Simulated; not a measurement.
# Ta: response to strain

Ta is deformed so: zz strain of -2 %. What stress and forces result, by LAPW, PAW and all-electron datasets made for the crystal?

Computed with an electronic-structure code (DFT PBEsol, scalar-relativistic, unless a step's input says otherwise).

## Step 1: The structure to begin with

Symmetry: Fm-3m, No. 225, cubic system. Conventional cell: a = 4.220 Å, b = 4.220 Å, c = 4.220 Å, α = 90.00°, β = 90.00°, γ = 90.00°. Ta (site symmetry m-3m) is surrounded by 12 Ta at 2.98 Å.

As a file:

```cif
data_structure
_symmetry_space_group_name_H-M 'Fm-3m'
_symmetry_Int_Tables_number 225
_cell_length_a 4.2200
_cell_length_b 4.2200
_cell_length_c 4.2200
_cell_angle_alpha 90.000
_cell_angle_beta 90.000
_cell_angle_gamma 90.000
_cell_volume 75.15
loop_
_atom_site_label
_atom_site_type_symbol
_atom_site_symmetry_multiplicity
_atom_site_Wyckoff_symbol
_atom_site_fract_x
_atom_site_fract_y
_atom_site_fract_z
_atom_site_occupancy
Ta1 Ta 4 a 0.00000 0.00000 0.00000 1
```

The file gives the conventional cell by its symmetry; the runs use the cell typed in the input.

## Step 2: The deformed structure

Space group Fm-3m before, I4/mmm after.

## Step 3: Full-potential LAPW

The input, input.yaml:

```yaml
crystal:
  lattice:
    - [0.0, 2.11, 2.0678]
    - [2.11, 0.0, 2.0678]
    - [2.11, 2.11, 0.0]
  atoms:
    - { symbol: Ta, position: [0.0, 0.0, 0.0] }
kpoints:
  mp_grid: { grid: [15, 15, 15] }
  band_path:
    path:
      - [0.0, 0.0, 0.0]
      - [0.0, 0.5, 0.5]
      - [0.25, 0.75, 0.5]
      - [0.0, 0.5, 0.0]
      - [0.0, 0.0, 0.0]
      - [0.5, 0.5, 0.0]
      - [0.3801541025, 0.6198458975, 0.0]
      - [-0.3801541025, 0.3801541025, 0.0]
      - [0.0, 0.0, 0.0]
    npoints: 5
scf:
  occupations: { method: fermi_dirac, width: 0.08 }
hamiltonian:
  xc: pbesol
  pseudopotentials: { kind: all_electron, lapw: { basis_error: 0.0005 } }
output:
  forces: true
  stress: true
  eigenvalues: true
```

Launch:

```sh
dft run input.yaml --threads 1 --pin off --max-ram 3072MiB --backend cpu --events-out ev --progress --plain --runs-dir out
```

The program printed, shortened:

```text
LAPW: plane waves up to 8.262 Å⁻¹, error target 5.0e-4 eV per atom; small_component_spin mean_spin; Ta in spheres of 1.477 Å, 37 of its electrons in bands, Dirac shells []
[...]
Pseudopotentials: kind: all_electron
Pseudopotential: Ta, LAPW, valence charge 37, Koelling and Harmon's equation, gaussian nucleus
Functional definition: PBEsol
[...]
Crystal: 1 atoms, lattice volume = 18.412 Å³
Basis set: ecut = 260.0820177705422 eV, 169 PW (Γ), exchange–correlation at level 2
Bands: 23, of which v1, the nominal top of the filled ones, is band 19 counted from 1 (18 counted from 0)
Symmetry: 16 space group operations
Space group: I4/mmm (ITA 139), of the structure as read, at distance tolerance 2.6e-5 Å
k-points: 288 of 3375
[...]
SCF iter   1: F=—  HF=-424443.297345 eV  |F-HF|=—  |Δ(HF+E_count)|=         —  Δρ=2.76e-2  dr2=8.28e-2  ethr=2.22e-4  ⟨swp⟩=3.0  Hψ=41939  notcnv=0
[...]
the basis was enlarged: its passes take 321.1 KiB over the memory plan, 1 of 1 planned eigensolver slots
[...]
SCF iter   8: F=-424443.122793 eV  HF=-424443.122793 eV  |F-HF|=3.06e-8  |Δ(HF+E_count)|=   3.45e-7  Δρ=2.00e-5  dr2=6.94e-8  ethr=4.16e-9  ⟨swp⟩=2.0  Hψ=19565  notcnv=0
[...]
NSCF: frozen V_eff on 41 k-points
SCF converged after 8 iterations
Free energy (F): -424443.122793 eV
[...]
E sigma→0 (E₀):  -424443.108797 eV
Entropy (-TS):   -0.027993 eV (-27.993 meV/atom)
Fermi energy:    24.414964 eV
[...]
--- Forces (eV/Å), atoms counted from 1 ---
  atom   1  Ta    -0.00000000     0.00000000     0.00000000
[...]
--- Stress (GPa, compression-positive) ---
       -1.076201       0.000000       0.000000
        0.000000      -1.076201       0.000000
        0.000000       0.000000      -4.404706
  P = ⅓ Tr σ = -2.1857 GPa (-21.857 kbar)
--- Band table (eV; the first three rows and the last of 288) ---
  k-point 0: bands = ["-191.7815", "-191.7750", "-191.7582", "-191.7582", "-191.7580", "-43.0841", "-9.0603", "-9.0602", "-9.0602", "5.1388", "5.1404", "5.1404", "5.1407", "5.2038", "5.2038", "5.2088", "16.2109", "24.7579", "24.7579", "25.0209", "27.7242", "28.0947", "36.6268"]
[...]
```

Run time: 34 s. Hardware: 1 thread of Arm Neoverse V1, shared host; peak memory 0.51 GiB.

This run gives: pressure -2.19 GPa; no gap.

## Step 4: PAW with frozen cores

The input, input.yaml:

```yaml
crystal:
  lattice:
    - [0.0, 2.11, 2.0678]
    - [2.11, 0.0, 2.0678]
    - [2.11, 2.11, 0.0]
  atoms:
    - { symbol: Ta, position: [0.0, 0.0, 0.0] }
kpoints:
  mp_grid: { grid: [15, 15, 15] }
scf:
  occupations: { method: fermi_dirac, width: 0.08 }
hamiltonian:
  xc: pbesol
  pseudopotentials: { kind: paw }
output:
  forces: true
  stress: true
  eigenvalues: true
  efg: { contact_densities: true }
```

Launch:

```sh
dft run input.yaml --threads 1 --pin off --max-ram 3072MiB --backend cpu --events-out ev --progress --plain --runs-dir out
```

The program printed, shortened:

```text
Ta: output.efg is read without spin–orbit coupling, which moves field gradients at and beside such atoms by some per cent and up to a factor of two; PAW files take it under magnetization.noncollinear and magnetization.spin_orbit
[...]
Pseudopotentials: kind: paw
Pseudopotential: Ta, paw, valence charge 13, recommended cutoff 420 eV (normal)
[... 1 set-up line as earlier in the session ...]
[...]
Crystal: 1 atoms, lattice volume = 18.412 Å³
Basis set: ecut = 420 eV, 339 PW (Γ), exchange–correlation on 40×40×40 points (8 copies of the dense FFT grid, shifted against one another)
Bands: 11, of which v1, the nominal top of the filled ones, is band 7 counted from 1 (6 counted from 0)
[... 2 set-up lines as earlier in the session ...]
k-points: 288 of 3375
[...]
SCF converged after 6 iterations
Free energy (F): -9806.244930 eV
[...]
E sigma→0 (E₀):  -9806.230951 eV
Entropy (-TS):   -0.027958 eV (-27.958 meV/atom)
Fermi energy:    18.383201 eV
[...]
--- Forces (eV/Å), atoms counted from 1 ---
  atom   1  Ta    -0.00000000     0.00000000     0.00000000
[...]
--- Stress (GPa, compression-positive) ---
       -1.054464       0.000000       0.000000
        0.000000      -1.054464       0.000000
        0.000000       0.000000      -4.359603
  P = ⅓ Tr σ = -2.1562 GPa (-21.562 kbar)
--- PAW observables at the nuclei: V_zz in 10²¹ V/m², potentials from the cell's mean, atoms counted from 1 ---
  atom   1  Ta V_zz =    +3.185186   η = 0.0000   by run symmetry: allowed
            electrostatic potential = -14500.976449 V   contact ρ = 8144266.808948 e/Å³
--- Band table (eV; the first three rows and the last of 288) ---
  k-point 0: bands = ["-49.1022", "-15.0791", "-15.0785", "-15.0785", "10.1808", "18.7299", "18.7299", "18.9932", "21.6978", "22.0680", "30.6202"]
[...]
```

It took 4.6 s on 1 thread of Arm Neoverse V1, shared host; peak memory 0.37 GiB.

Read from it: pressure -2.16 GPa; no gap; Vzz Ta 3.19 (η = 0.00) (10²¹ V/m²).

## Step 5: All-electron PAW on datasets made for the crystal

input.yaml, as its differences from that of step 4:

```diff
@@ -13,3 +13,3 @@
   xc: pbesol
-  pseudopotentials: { kind: paw }
+  pseudopotentials: { kind: all_electron, datasets: crystal }
 output:
```

Launch:

```sh
dft run input.yaml --threads 1 --pin off --max-ram 3072MiB --backend cpu --events-out ev --progress --plain --runs-dir out
```

The program printed, shortened:

```text
[...]
Ta: output.efg is read without spin–orbit coupling, which moves field gradients at and beside such atoms by some per cent and up to a factor of two; PAW files take it under magnetization.noncollinear and magnetization.spin_orbit
[...]
[... 1 set-up line as earlier in the session ...]
Pseudopotential: Ta, paw, valence charge 27, recommended cutoff 240 eV (normal), Koelling and Harmon's equation, gaussian nucleus
[... 1 set-up line as earlier in the session ...]
[...]
Crystal: 1 atoms, lattice volume = 18.412 Å³
Basis set: ecut = 240 eV, 169 PW (Γ), exchange–correlation on 30×30×32 points (8 copies of the dense FFT grid, shifted against one another)
Bands: 11, of which v1, the nominal top of the filled ones, is band 7 counted from 1 (6 counted from 0)
[... 2 set-up lines as earlier in the session ...]
k-points: 288 of 3375
[...]
Fermi energy:    24.414941 eV
[...]
  The terms above E_closure are by the made datasets' own strengths, without shells solved beside the bands.
--- Forces (eV/Å), atoms counted from 1 ---
  atom   1  Ta     0.00000000     0.00000000    -0.00000000
[...]
--- Stress (GPa, compression-positive) ---
       -1.076661       0.000000       0.000000
        0.000000      -1.076661       0.000000
        0.000000       0.000000      -4.404237
  P = ⅓ Tr σ = -2.1859 GPa (-21.859 kbar)
  It holds what live shells' own plane waves past their cutoff add
--- PAW observables at the nuclei: V_zz in 10²¹ V/m², potentials from the cell's mean, atoms counted from 1 ---
  atom   1  Ta V_zz =    +3.055750   η = 0.0000   by run symmetry: allowed
            electrostatic potential = -14498.154876 V   contact ρ = 8140288.410579 e/Å³
--- Band table (eV; the first three rows and the last of 288) ---
  k-point 0: bands = ["-43.0841", "-9.0603", "-9.0602", "-9.0602", "16.2109", "24.7579", "24.7579", "25.0208", "27.7243"]
[...]
```

Wall time 25 s (1 thread of Arm Neoverse V1, shared host); peak memory 0.67 GiB.

In short: pressure -2.19 GPa; no gap; Vzz Ta 3.06 (η = 0.00) (10²¹ V/m²).

## Step 6: Side by side

Stress (GPa, compression positive):

| method | xx | yy | zz | yz | xz | xy |
| --- | --- | --- | --- | --- | --- | --- |
| LAPW | -1.08 | -1.08 | -4.40 | 0.00 | 0.00 | 0.00 |
| PAW | -1.05 | -1.05 | -4.36 | 0.00 | 0.00 | 0.00 |
| crystal datasets | -1.08 | -1.08 | -4.40 | 0.00 | 0.00 | 0.00 |

| method | pressure (GPa) | Vzz Ta (10²¹ V/m²) | SCF cycles, all passes |
| --- | --- | --- | --- |
| LAPW | -2.19 | – | 8 |
| PAW | -2.16 | 3.19 | 6 |
| crystal datasets | -2.19 | 3.06 | 7 |

## Step 7: Results

| quantity | value |
| --- | --- |
| pressure | LAPW -2.19, PAW -2.16, crystal datasets -2.19 GPa |
| largest shear or deviatoric stress (LAPW) | 2.22 GPa |

The largest part of the stress beyond the pressure is 2.22 GPa in size, in the zz component. No run of the undeformed cell stands beside it, so the pressure holds what the given cell had before the change. PAW: stress within 0.05 GPa of LAPW. Crystal datasets: stress within 0.01 GPa of LAPW. Spin-orbit coupling is left out, though the cell holds Ta; in elements this heavy it can shift bands and gaps by tenths of an eV.
